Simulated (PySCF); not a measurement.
**From one method to the next for RbF**

Aim: see what other levels and later steps give for RbF.

The runs use PySCF 2.14.0; method and basis as typed in the scripts.

4 further runs of the same task are left out: 2 for a known fault of the program, 2 that didn't finish.

## Step 1: Starting geometry

RbF: 2 atoms, charge 0, spin multiplicity 1.

Bond lengths: Rb1–F2 2.488 Å.

## Step 2: The base run

File input.py:

```python
from pyscf import gto, dft
from pyscf.prop.polarizability import rhf as pol

mol = gto.M(
    atom='Rb 0 0 0; F 0 0 2.488',
    basis='jorge-dzp-dkh',
    charge=0,
    spin=0,
    verbose=4,
)
mf = dft.RKS(mol, xc='bhandhlyp')
mf = mf.sfx2c1e()
mf.kernel()
print('polarizability (a.u.)')
print(pol.Polarizability(mf).polarizability().round(4))
mf.dip_moment()
print('orbital energies (hartree):', mf.mo_energy[..., max(0, mol.nelec[1]-3):mol.nelec[0]+3].round(4))
```

Command:

```sh
> python input.py
```

What it wrote, cut to the lines that bear on the results:

```text
[lines on the frontier levels of each cycle are left out]
PySCF version 2.14.0

[INPUT] verbose = 4
[INPUT] num. atoms = 2
[INPUT] num. electrons = 46
[INPUT] charge = 0
[INPUT] spin (= nelec alpha-beta = 2S) = 0
[INPUT] symmetry False subgroup None
[INPUT] Mole.unit = angstrom
[INPUT] Symbol           X                Y                Z      unit          X                Y                Z       unit  Magmom
[INPUT]  1 Rb     0.000000000000   0.000000000000   0.000000000000 AA    0.000000000000   0.000000000000   0.000000000000 Bohr   0.0
[INPUT]  2 F      0.000000000000   0.000000000000   2.488000000000 AA    0.000000000000   0.000000000000   4.701638597918 Bohr   0.0

nuclear repulsion = 70.8263710757074
number of shells = 23
number of NR pGTOs = 123
number of NR cGTOs = 51
basis = jorge-dzp-dkh
ecp = {}

******** <class 'pyscf.x2c.sfx2c1e.sfX2C1eRKS'> ********
method = sfX2C1eRKS
initial guess = minao
damping factor = 0
level_shift factor = 0
DIIS = <class 'pyscf.scf.diis.CDIIS'>
diis_start_cycle = 1
diis_space = 8
diis_damp = 0
SCF conv_tol = 1e-09
SCF conv_tol_grad = None
SCF max_cycles = 50
direct_scf = True
direct_scf_tol = 1e-13
XC library pyscf.dft.libxc version 7.0.0
    S. Lehtola, C. Steigemann, M. J.T. Oliveira, and M. A.L. Marques.,  SoftwareX 7, 1–5 (2018)
XC functionals = bhandhlyp
    A. D. Becke.,  J. Chem. Phys. 98, 1372 (1993)
    Defined through Gaussian implementation.
radial grids:
    Treutler-Ahlrichs [JCP 102, 346 (1995); DOI:10.1063/1.469408] (M4) radial grids

becke partition: Becke, JCP 88, 2547 (1988); DOI:10.1063/1.454033
pruning grids: <function nwchem_prune>
grids dens level: 3
symmetrized grids: False
atomic radii adjust function: <function treutler_atomic_radii_adjust>
small_rho_cutoff = 0

******** <class 'pyscf.x2c.sfx2c1e.SpinFreeX2CHelper'> ********
approx = 1e
xuncontract = 1
Set gradient conv threshold to 3.16228e-05
Initial guess from minao.
tot grids = 36176
init E= -3080.34406680724
cycle= 1 E= -3080.57295912371  delta_E= -0.229  |g|= 0.802  |ddm|= 1.13
cycle= 2 E= -3078.45301420996  delta_E= 2.12  |g|= 3.05  |ddm|=  2.7
cycle= 3 E= -3080.69622418074  delta_E= -2.24  |g|= 0.071  |ddm|= 2.42
cycle= 4 E= -3080.69782348394  delta_E= -0.0016  |g|= 0.0202  |ddm|= 0.199
cycle= 5 E= -3080.69792732069  delta_E= -0.000104  |g|= 0.00644  |ddm|= 0.0289
cycle= 6 E= -3080.69793521729  delta_E= -7.9e-06  |g|= 0.0007  |ddm|= 0.00693
cycle= 7 E= -3080.69793535983  delta_E= -1.43e-07  |g|= 5.98e-05  |ddm|= 0.00137
cycle= 8 E= -3080.69793536501  delta_E= -5.18e-09  |g|= 1.64e-05  |ddm|= 0.000266
cycle= 9 E= -3080.69793536544  delta_E= -4.26e-10  |g|= 1.95e-06  |ddm|= 9.21e-05
Extra cycle  E= -3080.69793536544  delta_E= -5.46e-12  |g|= 8.78e-07  |ddm|= 9.52e-06
converged SCF energy = -3080.69793536544
polarizability (a.u.)
Isotropic polarizability 15.5467112952
Polarizability anisotropy 8.96513978077
[[12.5583 -0.      0.    ]
 [-0.     12.5583  0.    ]
 [ 0.      0.     21.5235]]
Dipole moment(X, Y, Z, Debye): -0.00000,  0.00000, -10.02884
orbital energies (hartree): [-0.2508 -0.2479 -0.2479 -0.0369  0.0083  0.0083]
```

Wall time 4.4 s (1 thread, shared host).

In short: E(SCF) = -3080.697935 Eh, 9 cycles, μ = 10.03 D, α(xx, yy, zz) = 12.6, 12.6, 21.5 bohr³.

The bond length is a typed value, not an optimised one.

## Step 3: TDA

Edit 1 changes step after the SCF: polarizability → tda; number of roots: none → 8.

File input.py:

```python
from pyscf import gto, dft, tdscf

mol = gto.M(
    atom='Rb 0 0 0; F 0 0 2.488',
    basis='jorge-dzp-dkh',
    charge=0,
    spin=0,
    verbose=4,
)
mf = dft.RKS(mol, xc='bhandhlyp')
mf = mf.sfx2c1e()
mf.kernel()
td = tdscf.TDA(mf)
td.nstates = 8
td.kernel()
td.analyze()
mf.dip_moment()
print('orbital energies (hartree):', mf.mo_energy[..., max(0, mol.nelec[1]-3):mol.nelec[0]+3].round(4))
```

Command:

```sh
> python input.py
```

What it wrote:

```text
[... 55 set-up lines left out, the same as in an earlier log ...]
init E= -3080.34406680724
  HOMO = -0.565251048778305  LUMO = -0.0728802027771733  gap/eV = 13.39809
cycle= 1 E= -3080.57295912371  delta_E= -0.229  |g|= 0.802  |ddm|= 1.13
  HOMO = -0.0228772990814744  LUMO = -0.0184408922296271  gap/eV = 0.12072
cycle= 2 E= -3078.45301420996  delta_E= 2.12  |g|= 3.05  |ddm|=  2.7
  HOMO = -0.278781197197377  LUMO = -0.0416641653773022  gap/eV = 6.45228
cycle= 3 E= -3080.69622418074  delta_E= -2.24  |g|= 0.071  |ddm|= 2.42
  HOMO = -0.23970148894379  LUMO = -0.0387004219904137  gap/eV = 5.46952
cycle= 4 E= -3080.69782348394  delta_E= -0.0016  |g|= 0.0202  |ddm|= 0.199
  HOMO = -0.245771545822062  LUMO = -0.0369021895483135  gap/eV = 5.68362
cycle= 5 E= -3080.69792732069  delta_E= -0.000104  |g|= 0.00644  |ddm|= 0.0289
  HOMO = -0.247560185346741  LUMO = -0.0369467192452484  gap/eV = 5.73108
cycle= 6 E= -3080.69793521729  delta_E= -7.9e-06  |g|= 0.0007  |ddm|= 0.00693
  HOMO = -0.247887873372322  LUMO = -0.0369256594208729  gap/eV = 5.74057
cycle= 7 E= -3080.69793535983  delta_E= -1.43e-07  |g|= 5.98e-05  |ddm|= 0.00137
  HOMO = -0.247897322430897  LUMO = -0.0369211772183617  gap/eV = 5.74095
cycle= 8 E= -3080.69793536501  delta_E= -5.18e-09  |g|= 1.64e-05  |ddm|= 0.000266
  HOMO = -0.247898321678803  LUMO = -0.0369198795085637  gap/eV = 5.74102
cycle= 9 E= -3080.69793536544  delta_E= -4.26e-10  |g|= 1.95e-06  |ddm|= 9.21e-05
  HOMO = -0.247899247575275  LUMO = -0.0369197647682489  gap/eV = 5.74104
Extra cycle  E= -3080.69793536544  delta_E= -5.46e-12  |g|= 8.78e-07  |ddm|= 9.52e-06
converged SCF energy = -3080.69793536544

******** <class 'pyscf.tdscf.rks.TDA'> for <class 'pyscf.x2c.sfx2c1e.sfX2C1eRKS'> ********
nstates = 8 singlet
deg_eia_thresh = 1.000e-03
wfnsym = None
conv_tol = 1e-05
eigh lindep = 1e-12
eigh level_shift = 0
eigh max_cycle = 100

Excitation energies (eV)
[3.92959473 3.92959473 4.13647273 5.33841852 5.33867179 5.3637435
 5.42527937 5.42527937]

** Singlet excitation energies and oscillator strengths **
Excited State   1:      3.92959 eV    315.51 nm  f=0.0142
      23 -> 24        0.68554
      23 -> 27        0.12803
      23 -> 31        0.11113
Excited State   2:      3.92959 eV    315.51 nm  f=0.0142
      22 -> 24       -0.68554
      22 -> 27       -0.12803
      22 -> 31       -0.11113
Excited State   3:      4.13647 eV    299.73 nm  f=0.0462
      21 -> 24        0.67929
      21 -> 27        0.12934
Excited State   4:      5.33842 eV    232.25 nm  f=0.0000
      22 -> 26       -0.46403
      22 -> 28       -0.15164
      23 -> 25       -0.46403
      23 -> 29       -0.15164
Excited State   5:      5.33867 eV    232.24 nm  f=0.0000
      22 -> 25       -0.46398
      22 -> 29       -0.15178
      23 -> 26        0.46398
      23 -> 28        0.15178
Excited State   6:      5.36374 eV    231.15 nm  f=0.0000
      22 -> 25       -0.29690
      22 -> 26        0.36598
      22 -> 28        0.14919
      23 -> 25       -0.36598
      23 -> 26       -0.29690
      23 -> 29       -0.14919
Excited State   7:      5.42528 eV    228.53 nm  f=0.0004
      21 -> 25       -0.66073
      21 -> 29       -0.21726
Excited State   8:      5.42528 eV    228.53 nm  f=0.0004
      21 -> 26        0.66073
      21 -> 28        0.21726

** Transition electric dipole moments (AU) **
state          X           Y           Z        Dip. S.      Osc.
  1         0.3481     -0.1637     -0.0000      0.1480      0.0142
  2        -0.1637     -0.3481     -0.0000      0.1480      0.0142
  3         0.0000     -0.0000      0.6755      0.4562      0.0462
  4        -0.0000     -0.0000     -0.0000      0.0000      0.0000
  5         0.0000     -0.0000      0.0000      0.0000      0.0000
  6        -0.0000      0.0000     -0.0000      0.0000      0.0000
  7        -0.0216      0.0522      0.0000      0.0032      0.0004
  8        -0.0522     -0.0216      0.0000      0.0032      0.0004

** Transition velocity dipole moments (imaginary part, AU) **
state          X           Y           Z        Dip. S.      Osc.
  1         0.0273     -0.0128     -0.0000      0.0009      0.0042
  2        -0.0128     -0.0273      0.0000      0.0009      0.0042
  3         0.0000     -0.0000      0.0962      0.0093      0.0406
  4        -0.0000     -0.0000      0.0000      0.0000      0.0000
  5         0.0000     -0.0000     -0.0000      0.0000      0.0000
  6        -0.0000      0.0000     -0.0000      0.0000      0.0000
  7        -0.0084      0.0204     -0.0000      0.0005      0.0016
  8        -0.0204     -0.0084      0.0000      0.0005      0.0016

** Transition magnetic dipole moments (imaginary part, AU) **
state          X           Y           Z
  1        -0.1006     -0.2140     -0.0000
  2        -0.2140      0.1006     -0.0000
  3        -0.0000     -0.0000     -0.0000
  4        -0.0000      0.0000      0.0000
  5        -0.0000     -0.0000     -0.0000
  6         0.0000      0.0000     -0.0000
  7         0.0649      0.0269      0.0000
  8        -0.0269      0.0649      0.0000
Dipole moment(X, Y, Z, Debye): -0.00000,  0.00000, -10.02884
orbital energies (hartree): [-0.2508 -0.2479 -0.2479 -0.0369  0.0083  0.0083]
```

It took 8.4 s on 1 thread, shared host.

Outcome: E(SCF) = -3080.697935 Eh (no change), 9 cycles, μ = 10.03 D, excitations 3.93, 3.93, 4.14, 5.34, 5.34 eV.

Spectrum from the printed roots.

```
excitation energy (eV)  relative intensity
                  3.93                  61
                  4.14                 100
                  5.43                   2
```

## Step 4: Wb97x

Edit 2 changes functional: bhandhlyp → wb97x.

Edit input.py of step 2 so:

```diff
@@ -10,3 +10,3 @@
 )
-mf = dft.RKS(mol, xc='bhandhlyp')
+mf = dft.RKS(mol, xc='wb97x')
 mf = mf.sfx2c1e()
```

Command:

```sh
> python input.py
```

What it wrote, cut to the lines that bear on the results:

```text
[lines on the frontier levels of each cycle are left out]
[... 36 set-up lines left out, the same as in an earlier log ...]
XC functionals = wb97x
    J.-D. Chai and M. Head-Gordon.,  J. Chem. Phys. 128, 084106 (2008)
[... 16 set-up lines left out, the same as in an earlier log ...]
init E= -3080.4131746519
cycle= 1 E= -3080.65820917037  delta_E= -0.245  |g|= 0.838  |ddm|= 1.15
cycle= 2 E= -3080.26760286607  delta_E= 0.391  |g|= 1.67  |ddm|= 1.83
cycle= 3 E= -3080.79365662327  delta_E= -0.526  |g|= 0.0578  |ddm|= 1.25
cycle= 4 E= -3080.79476821322  delta_E= -0.00111  |g|= 0.00946  |ddm|= 0.13
cycle= 5 E= -3080.79483001314  delta_E= -6.18e-05  |g|= 0.00223  |ddm|= 0.0261
cycle= 6 E= -3080.79483560523  delta_E= -5.59e-06  |g|= 0.000537  |ddm|= 0.00736
cycle= 7 E= -3080.79483624829  delta_E= -6.43e-07  |g|= 0.000196  |ddm|= 0.00269
cycle= 8 E= -3080.79483632657  delta_E= -7.83e-08  |g|= 4.57e-05  |ddm|= 0.00125
cycle= 9 E= -3080.79483633136  delta_E= -4.79e-09  |g|= 1.27e-05  |ddm|= 0.00035
cycle= 10 E= -3080.79483633156  delta_E= -1.96e-10  |g|= 1.82e-06  |ddm|= 6.47e-05
Extra cycle  E= -3080.79483633156  delta_E= -2.73e-12  |g|= 1.08e-06  |ddm|= 6.87e-06
converged SCF energy = -3080.79483633156
polarizability (a.u.)
Isotropic polarizability 16.1648384876
Polarizability anisotropy 8.526895697
[[13.3225 -0.      0.    ]
 [-0.     13.3225  0.    ]
 [ 0.      0.     21.8494]]
Dipole moment(X, Y, Z, Debye): -0.00000,  0.00000, -9.94405
orbital energies (hartree): [-0.2709 -0.2669 -0.2669  0.0021  0.0295  0.0295]
```

It took 7.9 s on 1 thread, shared host.

Outcome: E(SCF) = -3080.794836 Eh, 10 cycles, μ = 9.94 D, α(xx, yy, zz) = 13.3, 13.3, 21.8 bohr³.

## Step 5: Pbe0

Edit 3 changes functional: bhandhlyp → pbe0.

Edit input.py of step 2 so:

```diff
@@ -10,3 +10,3 @@
 )
-mf = dft.RKS(mol, xc='bhandhlyp')
+mf = dft.RKS(mol, xc='pbe0')
 mf = mf.sfx2c1e()
```

Command:

```sh
> python input.py
```

What it wrote, cut to the lines that bear on the results:

```text
[lines on the frontier levels of each cycle are left out]
[... 36 set-up lines left out, the same as in an earlier log ...]
XC functionals = pbe0
    C. Adamo and V. Barone.,  J. Chem. Phys. 110, 6158 (1999)
    M. Ernzerhof and G. E. Scuseria.,  J. Chem. Phys. 110, 5029 (1999)
[... 16 set-up lines left out, the same as in an earlier log ...]
init E= -3080.05430370058
cycle= 1 E= -3080.19859812545  delta_E= -0.144  |g|= 0.847  |ddm|= 1.13
cycle= 2 E= -3069.58657571101  delta_E= 10.6  |g|=  3.4  |ddm|=  3.8
cycle= 3 E= -3080.29616869989  delta_E= -10.7  |g|= 0.441  |ddm|= 3.74
cycle= 4 E= -3080.34015216934  delta_E= -0.044  |g|= 0.0653  |ddm|= 0.614
cycle= 5 E= -3080.34111012993  delta_E= -0.000958  |g|= 0.0335  |ddm|= 0.135
cycle= 6 E= -3080.34130878484  delta_E= -0.000199  |g|= 0.00519  |ddm|= 0.0248
cycle= 7 E= -3080.34131345712  delta_E= -4.67e-06  |g|= 0.00138  |ddm|= 0.00316
cycle= 8 E= -3080.3413138171  delta_E= -3.6e-07  |g|= 0.000143  |ddm|= 0.00119
cycle= 9 E= -3080.34131382138  delta_E= -4.28e-09  |g|= 6.52e-06  |ddm|= 0.000181
cycle= 10 E= -3080.34131382139  delta_E= -7.28e-12  |g|= 1.13e-06  |ddm|= 9.37e-06
Extra cycle  E= -3080.34131382139  delta_E= -3.64e-12  |g|= 2.16e-06  |ddm|= 4.38e-06
converged SCF energy = -3080.34131382139
polarizability (a.u.)
Isotropic polarizability 20.9321890141
Polarizability anisotropy 15.2893495695
[[15.8357 -0.      0.    ]
 [-0.     15.8357  0.    ]
 [ 0.      0.     31.1251]]
Dipole moment(X, Y, Z, Debye): -0.00000,  0.00000, -9.61249
orbital energies (hartree): [-0.1879 -0.1824 -0.1824 -0.0472  0.003   0.003 ]
```

It took 4.3 s on 1 thread, shared host.

Result: E(SCF) = -3080.341314 Eh, 10 cycles, μ = 9.61 D, α(xx, yy, zz) = 15.8, 15.8, 31.1 bohr³.

## Step 6: Frequency run (RHF)

Edit 4 changes step after the SCF: polarizability → frequency; SCF type: RKS → RHF; functional: bhandhlyp → none (Hartree–Fock).

File input.py:

```python
from pyscf import gto, scf
from pyscf.hessian import thermo

mol = gto.M(
    atom='Rb 0 0 0; F 0 0 2.488',
    basis='jorge-dzp-dkh',
    charge=0,
    spin=0,
    verbose=4,
)
mf = scf.RHF(mol)
mf = mf.sfx2c1e()
mf.kernel()
hess = mf.Hessian().kernel()
print('wavenumber (cm^-1) =', thermo.harmonic_analysis(mol, hess)['freq_wavenumber'].round(1))
mf.dip_moment()
print('orbital energies (hartree):', mf.mo_energy[..., max(0, mol.nelec[1]-3):mol.nelec[0]+3].round(4))
```

Command:

```sh
> python input.py
```

What it wrote, cut to the lines that bear on the results:

```text
[lines on the frontier levels of each cycle are left out]
[... 20 set-up lines left out, the same as in an earlier log ...]
******** <class 'pyscf.x2c.sfx2c1e.sfX2C1eRHF'> ********
method = sfX2C1eRHF
[... 18 set-up lines left out, the same as in an earlier log ...]
init E= -3077.9579371322
cycle= 1 E= -3078.35095941065  delta_E= -0.393  |g|= 0.707  |ddm|= 1.13
cycle= 2 E= -3078.40104263631  delta_E= -0.0501  |g|= 0.524  |ddm|= 0.94
cycle= 3 E= -3078.44571534535  delta_E= -0.0447  |g|= 0.0128  |ddm|= 0.369
cycle= 4 E= -3078.44578028101  delta_E= -6.49e-05  |g|= 0.00319  |ddm|= 0.0264
cycle= 5 E= -3078.44578599544  delta_E= -5.71e-06  |g|= 0.000882  |ddm|= 0.00761
cycle= 6 E= -3078.44578657171  delta_E= -5.76e-07  |g|= 0.000166  |ddm|= 0.00266
cycle= 7 E= -3078.44578660007  delta_E= -2.84e-08  |g|= 4.25e-05  |ddm|= 0.000593
cycle= 8 E= -3078.44578660185  delta_E= -1.78e-09  |g|= 5.54e-06  |ddm|= 0.000182
cycle= 9 E= -3078.44578660187  delta_E= -2.55e-11  |g|= 8.61e-07  |ddm|= 2.31e-05
Extra cycle  E= -3078.44578660188  delta_E= -1.82e-12  |g|= 2.96e-07  |ddm|= 2.4e-06
converged SCF energy = -3078.44578660188
wavenumber (cm^-1) = [249.6]
Dipole moment(X, Y, Z, Debye): -0.00000,  0.00000, -10.48084
orbital energies (hartree): [-0.3663 -0.3661 -0.3661 -0.008   0.0209  0.0209]
```

Wall time 16 s (1 thread, shared host).

Result: E(SCF) = -3078.445787 Eh, 9 cycles, μ = 10.48 D, wavenumbers 250 cm⁻¹.

The bond length is a typed value, not an optimised one, so the wavenumber is not that of the minimum.

## Step 7: Camb3lyp

Edit 5 changes functional: bhandhlyp → camb3lyp.

Edit input.py of step 2 so:

```diff
@@ -10,3 +10,3 @@
 )
-mf = dft.RKS(mol, xc='bhandhlyp')
+mf = dft.RKS(mol, xc='camb3lyp')
 mf = mf.sfx2c1e()
```

Command:

```sh
> python input.py
```

What it wrote, cut to the lines that bear on the results:

```text
[lines on the frontier levels of each cycle are left out]
[... 36 set-up lines left out, the same as in an earlier log ...]
XC functionals = camb3lyp
    T. Yanai, D. P. Tew, and N. C. Handy.,  Chem. Phys. Lett. 393, 51 (2004)
[... 16 set-up lines left out, the same as in an earlier log ...]
init E= -3080.55422802128
cycle= 1 E= -3080.75264565422  delta_E= -0.198  |g|= 0.844  |ddm|= 1.14
cycle= 2 E= -3074.28712002858  delta_E= 6.47  |g|= 4.67  |ddm|= 3.18
cycle= 3 E= -3080.884158058  delta_E= -6.6  |g|= 0.229  |ddm|=    3
cycle= 4 E= -3080.89178602593  delta_E= -0.00763  |g|= 0.0467  |ddm|= 0.234
cycle= 5 E= -3080.89218224403  delta_E= -0.000396  |g|= 0.0159  |ddm|= 0.0389
cycle= 6 E= -3080.89222553289  delta_E= -4.33e-05  |g|= 0.00208  |ddm|= 0.0117
cycle= 7 E= -3080.8922269668  delta_E= -1.43e-06  |g|= 0.000191  |ddm|= 0.00414
cycle= 8 E= -3080.89222706135  delta_E= -9.46e-08  |g|= 5.56e-05  |ddm|= 0.00136
cycle= 9 E= -3080.89222706834  delta_E= -6.99e-09  |g|= 8.68e-06  |ddm|= 0.000431
cycle= 10 E= -3080.89222706842  delta_E= -7.82e-11  |g|= 6.38e-07  |ddm|= 3.96e-05
Extra cycle  E= -3080.89222706842  delta_E= 9.09e-13  |g|= 2.81e-07  |ddm|= 3.42e-06
converged SCF energy = -3080.89222706842
polarizability (a.u.)
Isotropic polarizability 19.2177874887
Polarizability anisotropy 12.3208862682
[[15.1108 -0.      0.    ]
 [-0.     15.1108  0.    ]
 [ 0.      0.     27.4317]]
Dipole moment(X, Y, Z, Debye): -0.00000,  0.00000, -9.71199
orbital energies (hartree): [-0.2395 -0.2351 -0.2351 -0.0323  0.0103  0.0103]
```

Run time: 8.1 s. Hardware: 1 thread, shared host.

Result: E(SCF) = -3080.892227 Eh, 10 cycles, μ = 9.71 D, α(xx, yy, zz) = 15.1, 15.1, 27.4 bohr³.

## Step 8: All runs together

```csv
run,E(SCF) (hartree),from base (eV),cycles,gap (eV),SCF dipole (D),after the SCF
base,-3080.697935,0,9,5.74,10.03,n/a
TDA,-3080.697935,0.0000,9,5.74,10.03,lowest root found 3.93 eV
wb97x,-3080.794836,not comparable,10,7.32,9.94,n/a
pbe0,-3080.341314,not comparable,10,3.68,9.61,n/a
frequency run (RHF),-3078.445787,not comparable,9,9.74,10.48,highest mode 250 cm⁻¹
camb3lyp,-3080.892227,not comparable,10,5.52,9.71,n/a
```

Wall time on 1 thread, shared host, start-up included: base 4.4 s; TDA 8.4 s; wb97x 7.9 s; pbe0 4.3 s; frequency run (RHF) 16 s; camb3lyp 8.1 s.

**Reading.** The gap between the frontier levels is 3.7 eV with pbe0 (25 % exact exchange) and 5.7 eV with bhandhlyp (50 %): exact exchange opens it. Total energies of different functionals can't be compared with each other; differences within one functional can. The dearest run is “frequency run (RHF)”, at 16 s against 4.4 s.
